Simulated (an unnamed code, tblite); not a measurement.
# The cluster Al₅N₅: isomers from a random search

Aim: relax the candidate shapes of the cluster Al₅N₅ that a cheap search turned up, and see how the levels of theory order them.

Computed with the unnamed code, Gaussian basis. Level: relaxed with B3LYP-D4/def2-SVP, singlet.

3 further runs of the same task are left out: 1 that didn't finish, 2 set aside as unsound or not needed.

## 1. The system as given

10 atoms, charge 0, spin multiplicity 1.

Atoms are counted from 1 here; the program's logs count them from 0.

Bond lengths: Al1–N6 2.066 Å, Al1–N8 2.031 Å, Al1–N10 2.235 Å, Al2–Al3 2.529 Å, Al2–N6 1.955 Å, Al2–N7 1.955 Å, Al2–N9 1.844 Å, Al2–N10 2.237 Å, Al3–Al4 2.834 Å, Al4–N7 2.088 Å, Al4–N8 2.022 Å, Al4–N10 2.288 Å, Al5–N9 1.877 Å, N6–N10 1.351 Å, N7–N10 1.314 Å, N8–N10 1.317 Å. Angles: N6–Al1–N8 67.9°, N6–Al1–N10 36.3°, N8–Al1–N10 35.6°, Al3–Al2–N6 62.7°, Al3–Al2–N7 68.8°, Al3–Al2–N9 62.7°, Al3–Al2–N10 57.7°, N6–Al2–N7 72.5°, N6–Al2–N9 114.0°, N6–Al2–N10 36.8°, N7–Al2–N9 116.8°, N7–Al2–N10 35.7°, N9–Al2–N10 120.3°, Al2–Al3–Al4 90.1°, Al3–Al4–N7 61.0°, Al3–Al4–N8 70.6°, Al3–Al4–N10 52.4°, N7–Al4–N8 67.7° and more.

Coordinates:

```csv
atom,x (Å),y (Å),z (Å)
Al1,2.8875,0.7302,0.6950
Al2,-0.4398,0.5357,-1.2944
Al3,-0.3863,-1.4106,0.3191
Al4,-0.6815,0.3812,2.4948
Al5,-2.5521,-1.6282,-3.0813
N6,1.2702,0.1251,-0.4395
N7,-0.5448,1.1512,0.5586
N8,1.2256,0.4424,1.8266
N9,-1.4345,-0.9534,-1.7327
N10,0.6557,0.6263,0.6539
```

A search from random starts with GFN1-xTB found 9 distinct shapes; 2 go on here. The structure above is candidate A, which lies 0.00 eV above the lowest at that level; B lies 4.64 eV above the lowest at that level.

## 2. Relaxing candidate A

Input file in.yaml:

```yaml
crystal:
  periodic: [false, false, false]
  atoms:
    - {symbol: Al, position_ang: [2.887470, 0.730170, 0.695000]}
    - {symbol: Al, position_ang: [-0.439800, 0.535710, -1.294440]}
    - {symbol: Al, position_ang: [-0.386330, -1.410590, 0.319080]}
    - {symbol: Al, position_ang: [-0.681470, 0.381210, 2.494810]}
    - {symbol: Al, position_ang: [-2.552120, -1.628170, -3.081300]}
    - {symbol: N, position_ang: [1.270160, 0.125140, -0.439500]}
    - {symbol: N, position_ang: [-0.544790, 1.151200, 0.558580]}
    - {symbol: N, position_ang: [1.225650, 0.442410, 1.826560]}
    - {symbol: N, position_ang: [-1.434490, -0.953370, -1.732670]}
    - {symbol: N, position_ang: [0.655720, 0.626290, 0.653870]}
basis:
  gaussian: {orbitals: def2-SVP}
hamiltonian: {xc: {name: B3LYP}, dispersion: d4}
scf: {lower_state_search: "off"}
output: {orbitals: {seedname: orbitals}}
relax: {f_tol: 0.02, max_steps: 100}
```

Run with:

```console
dft run in.yaml --threads 4 --pin off --events-out ev --progress --plain --max-ram 4787MiB
```

What it wrote, cut to the lines that bear on the results:

```text
Functional definition: B3LYP
  name "B3LYP"
  cite "Stephens, Devlin, Chabalowski & Frisch, J. Phys. Chem. 98, 11623 (1994) doi:10.1021/j100096a001"
  cite "Becke, Phys. Rev. A 38, 3098 (1988) doi:10.1103/PhysRevA.38.3098"
  cite "Lee, Yang & Parr, Phys. Rev. B 37, 785 (1988) doi:10.1103/PhysRevB.37.785"
  cite "Vosko, Wilk & Nusair, Can. J. Phys. 58, 1200 (1980) doi:10.1139/p80-159"
[...]
1634 factors; integrals over basis functions are off by at most 4.2e-4 eV
[...]
mean field -40417.94376427 eV, -1485.3320370708 hartree, gradient 7.2e-6 eV, S^2 0.000000; 0 other end points of the search recorded, 0 dependent functions left out
[...]
reference -40417.94404731 eV, -1485.3320474720 hartree; 50, 50 occupied and 110, 110 virtual orbitals, 1634 factors
relax step   1: F+E_penalty+E_count = -40418.95855871 eV  Δ(F+E_penalty+E_count) = +0.000e0 eV  max|allowed force component| = 2.250e0 eV/Å  Δτ_max = 0.0000 Å  (24 SCF iters, accepted)
[...]
relax step  10: F+E_penalty+E_count = -40421.58076810 eV  Δ(F+E_penalty+E_count) = -8.642e-2 eV  max|allowed force component| = 3.260e-1 eV/Å  Δτ_max = 0.1919 Å  (23 SCF iters, accepted)
[...]
relax step  19: F+E_penalty+E_count = -40421.86767837 eV  Δ(F+E_penalty+E_count) = -3.311e-3 eV  max|allowed force component| = 1.583e-1 eV/Å  Δτ_max = 0.1478 Å  (23 SCF iters, accepted)
[...]
relax step  38: F+E_penalty+E_count = -40421.91942784 eV  Δ(F+E_penalty+E_count) = -9.326e-5 eV  max|allowed force component| = 2.221e-2 eV/Å  Δτ_max = 0.0171 Å  (24 SCF iters, accepted)
[...]
relax step  39: F+E_penalty+E_count = -40421.91945099 eV  Δ(F+E_penalty+E_count) = -2.315e-5 eV  max|allowed force component| = 1.443e-2 eV/Å  Δτ_max = 0.0067 Å  (18 SCF iters, accepted)
Total energy: -40421.91975135 eV, -1485.4781519010 hartree
Atom 0 at     3.071097     0.289344     1.107820 Å, force    -0.001112    -0.002722    -0.001733 eV/Å
Atom 1 at    -0.407687    -0.451763    -0.510768 Å, force     0.001480    -0.002153     0.005022 eV/Å
Atom 2 at    -0.384602    -2.831689    -2.530880 Å, force    -0.000157    -0.000603     0.000482 eV/Å
Atom 3 at    -0.557774     2.499001     2.044725 Å, force    -0.000532     0.000279    -0.000003 eV/Å
Atom 4 at    -3.139130    -1.077267    -1.887451 Å, force     0.003871    -0.002042     0.001955 eV/Å
Atom 5 at     1.299562    -0.211565     0.176046 Å, force     0.002759     0.003912    -0.004217 eV/Å
Atom 6 at    -0.623110     0.962033     0.671831 Å, force     0.001321     0.002498    -0.005948 eV/Å
Atom 7 at     1.356431     1.504505     1.699307 Å, force    -0.001260     0.001738    -0.004716 eV/Å
Atom 8 at    -1.324494    -1.469900    -1.658963 Å, force    -0.004622     0.002989    -0.005273 eV/Å
Atom 9 at     0.709707     0.787300     0.888323 Å, force    -0.001748    -0.003897     0.014432 eV/Å
Dipole moment:    -0.586113    -0.649342    -0.734855 e Å
Checks for a lower state left out: stability, starts, cluster_reference, orbital_swaps, neighbouring_geometries, increment
```

It took 2.3 min on 4 threads of Arm Neoverse V2, shared host.

Step by step: (not every step is listed)

```csv
step,energy from step 1 (eV),largest force component (eV/Å)
1,0.0000,2.2504
2,-0.9120,1.2881
3,-1.4707,1.0697
4,-1.7854,0.6282
5,-1.9880,0.6493
6,-2.1741,0.4967
7,-2.3225,0.3321
8,-2.4342,0.2591
9,-2.5358,0.2907
11,-2.6994,0.4494
13,-2.8154,0.2859
15,-2.8908,0.2277
17,-2.9003,0.1348
19,-2.9091,0.1583
21,-2.9216,0.1878
23,-2.9328,0.2419
25,-2.9509,0.0224
27,-2.9555,0.0587
29,-2.9568,0.2067
31,-2.9580,0.0433
33,-2.9594,0.1417
34,-2.9603,0.0503
35,-2.9606,0.0031
36,-2.9608,0.0125
37,-2.9608,0.0314
38,-2.9609,0.0222
39,-2.9609,0.0144
```

The force was under the threshold of 0.02 eV/Å already at step 35, but the program went on to step 39.

Close pairs (by a distance rule), those that changed most:

```csv
bond,before (Å),after (Å),change (Å)
Al3–N10,2.312,5.098,+2.785
Al2–Al3,2.529,3.122,+0.593
Al3–N9,2.349,1.870,-0.479
Al1–N10,2.235,2.423,+0.189
Al4–N8,2.022,2.185,+0.163
Al1–N8,2.031,2.183,+0.152
Al4–N10,2.288,2.424,+0.135
Al2–N7,1.955,1.856,-0.100
```

Contacts that opened: Al2–Al3 2.53 to 3.12 Å, Al3–Al4 2.83 to 7.03 Å.

## 3. Relaxing candidate B

Input file in.yaml:

```yaml
crystal:
  periodic: [false, false, false]
  atoms:
    - {symbol: Al, position_ang: [2.378490, -0.105610, -0.017570]}
    - {symbol: Al, position_ang: [-1.990170, -1.309190, 0.011060]}
    - {symbol: Al, position_ang: [0.843780, 2.228240, 0.004930]}
    - {symbol: Al, position_ang: [0.626690, -2.292330, -0.023010]}
    - {symbol: Al, position_ang: [-1.856350, 1.479570, 0.008470]}
    - {symbol: N, position_ang: [-0.810920, 2.951420, 0.010280]}
    - {symbol: N, position_ang: [-3.067250, 0.139660, 0.035050]}
    - {symbol: N, position_ang: [2.391820, -1.911130, -0.037090]}
    - {symbol: N, position_ang: [-1.084070, -2.870810, 0.002050]}
    - {symbol: N, position_ang: [2.567960, 1.690190, 0.005830]}
basis:
  gaussian: {orbitals: def2-SVP}
hamiltonian: {xc: {name: B3LYP}, dispersion: d4}
scf: {lower_state_search: "off"}
output: {orbitals: {seedname: orbitals}}
relax: {f_tol: 0.02, max_steps: 100}
```

Same command.

What it wrote, cut to the lines that bear on the results:

```text
Functional definition: B3LYP
  name "B3LYP"
  cite "Stephens, Devlin, Chabalowski & Frisch, J. Phys. Chem. 98, 11623 (1994) doi:10.1021/j100096a001"
  cite "Becke, Phys. Rev. A 38, 3098 (1988) doi:10.1103/PhysRevA.38.3098"
  cite "Lee, Yang & Parr, Phys. Rev. B 37, 785 (1988) doi:10.1103/PhysRevB.37.785"
  cite "Vosko, Wilk & Nusair, Can. J. Phys. 58, 1200 (1980) doi:10.1139/p80-159"
[...]
1646 factors; integrals over basis functions are off by at most 4.5e-4 eV
[...]
mean field -40421.53559711 eV, -1485.4640344928 hartree, gradient 4.5e-6 eV, S^2 0.000000; 0 other end points of the search recorded, 0 dependent functions left out
[...]
reference -40421.53590820 eV, -1485.4640459254 hartree; 50, 50 occupied and 110, 110 virtual orbitals, 1646 factors
[...]
Atom 1 at    -2.057893    -1.354904     0.009455 Å, force     0.002008     0.001257    -0.000180 eV/Å
Atom 2 at     0.868588     2.305685     0.004388 Å, force    -0.000853    -0.002291    -0.000127 eV/Å
Atom 3 at     0.652458    -2.375815    -0.016154 Å, force    -0.000406     0.002389    -0.000025 eV/Å
Atom 4 at    -1.924344     1.538516     0.021115 Å, force     0.002014    -0.001399    -0.000061 eV/Å
Atom 5 at    -0.772153     2.811502     0.017797 Å, force    -0.001987     0.007627     0.000440 eV/Å
Atom 6 at    -2.912381     0.134299     0.022579 Å, force    -0.007973     0.000335     0.000061 eV/Å
Atom 7 at     2.277156    -1.820553    -0.026384 Å, force     0.006101    -0.005058     0.000290 eV/Å
Atom 8 at    -1.027870    -2.728554    -0.004593 Å, force    -0.002777    -0.007359    -0.000045 eV/Å
Atom 9 at     2.435288     1.603303    -0.009482 Å, force     0.006446     0.004402    -0.000347 eV/Å
Dipole moment:    -0.000072     0.000010     0.000102 e Å
Checks for a lower state left out: stability, starts, cluster_reference, orbital_swaps, neighbouring_geometries, increment
```

Run time: 14 s. Hardware: 4 threads of Arm Neoverse V2, shared host.

Along the way:

```csv
step,energy from step 1 (eV),largest force component (eV/Å)
1,0.0000,2.5599
2,-0.6948,1.6190
3,-1.1300,0.2036
4,-1.1365,0.0080
```

Distances of close pairs at the start and the end, largest changes first:

```csv
bond,before (Å),after (Å),change (Å)
Al5–N7,1.806,1.717,-0.089
Al3–N10,1.806,1.717,-0.089
Al4–N9,1.806,1.717,-0.089
Al1–N10,1.806,1.717,-0.089
Al4–N8,1.806,1.717,-0.089
Al3–N6,1.806,1.717,-0.089
Al1–N8,1.806,1.717,-0.089
Al2–N7,1.806,1.717,-0.089
```

## 4. The relaxed candidates

```csv
candidate,point group,"bonds (count, mean Å)",energy above the lowest (eV)
A,C2v,"Al–N 10, 1.99; N–N 3, 1.33",1.467
B,D5h,"Al–N 10, 1.72",0.000
```

## 5. Candidate A, GFN1-xTB

Tight binding, by tblite at 300 K electronic temperature and without a spin-polarisation term:

```python
tblite.interface.Calculator('GFN1-xTB', numbers, positions, charge=0, uhf=0).singlepoint()
```

Energy -610.3689 eV, HOMO -8.69 eV, LUMO -5.86 eV.

## 6. Candidate A, GFN2-xTB

Tight binding, by tblite at 300 K electronic temperature and without a spin-polarisation term:

```python
tblite.interface.Calculator('GFN2-xTB', numbers, positions, charge=0, uhf=0).singlepoint()
```

Energy -540.4300 eV, HOMO -7.57 eV, LUMO -6.73 eV.

## 7. Candidate A, PBE0-D4/def2-TZVP

start.molden holds the orbitals of an earlier run on this state, given as this run's starting guess.

Input file in.yaml:

```yaml
crystal:
  periodic: [false, false, false]
  atoms:
    - {symbol: Al, position_ang: [3.071097, 0.289344, 1.107820]}
    - {symbol: Al, position_ang: [-0.407687, -0.451763, -0.510768]}
    - {symbol: Al, position_ang: [-0.384602, -2.831689, -2.530880]}
    - {symbol: Al, position_ang: [-0.557774, 2.499001, 2.044725]}
    - {symbol: Al, position_ang: [-3.139130, -1.077267, -1.887451]}
    - {symbol: N, position_ang: [1.299562, -0.211565, 0.176046]}
    - {symbol: N, position_ang: [-0.623110, 0.962033, 0.671831]}
    - {symbol: N, position_ang: [1.356431, 1.504505, 1.699307]}
    - {symbol: N, position_ang: [-1.324494, -1.469900, -1.658963]}
    - {symbol: N, position_ang: [0.709707, 0.787300, 0.888323]}
basis:
  gaussian: {orbitals: def2-TZVP, initial_orbitals: start.molden}
hamiltonian: {xc: pbe0, dispersion: d4}
scf: {omitted_lower_state_checks: [starts]}
output: {orbitals: {seedname: orbitals}}
```

Launched as before.

What it wrote:

```text
Functional definition: PBE0
  name "PBE0"
  cite "Adamo & Barone, J. Chem. Phys. 110, 6158 (1999) doi:10.1063/1.478522"
  cite "Perdew, Burke & Ernzerhof, Phys. Rev. Lett. 77, 3865 (1996) doi:10.1103/PhysRevLett.77.3865"
  parent pbe
  parameter a = 0.25
  parameter kappa = 0.804
  parameter beta = 0.06672455060314922
  exchange = (1 - a)*pbe_x(kappa = kappa, mu = beta*pi^2/3) + a*exact_x
  correlation = pbe_c(beta = beta)
these checks for a lower state are left out or cut short: starts
2170 factors; their error is unknown
mean field evaluation 1: about -40228.1879 eV, gradient 3.2e2 eV
mean field evaluation 2: about -40299.0909 eV, gradient 1.0e2 eV
mean field evaluation 4: about -40398.9922 eV, gradient 2.8e1 eV
mean field evaluation 8: about -40414.6122 eV, gradient 2.1e-1 eV
mean field -40414.69962005 eV, -1485.2128169695 hartree, gradient 1.2e-5 eV, S^2 0.000000; 0 other end points of the search recorded, 0 dependent functions left out
reference -40414.69965424 eV, -1485.2128182261 hartree; 50, 50 occupied and 290, 290 virtual orbitals, 2170 factors
Total energy: -40415.22094989 eV, -1485.2319754877 hartree
Checks for a lower state left out: starts
```

It took 18 s on 4 threads of Arm Neoverse V2, shared host; peak memory 1.4 GiB.

From the report: HOMO -5.20 eV, LUMO -2.24 eV.

(Continued in part 2 of 2.)
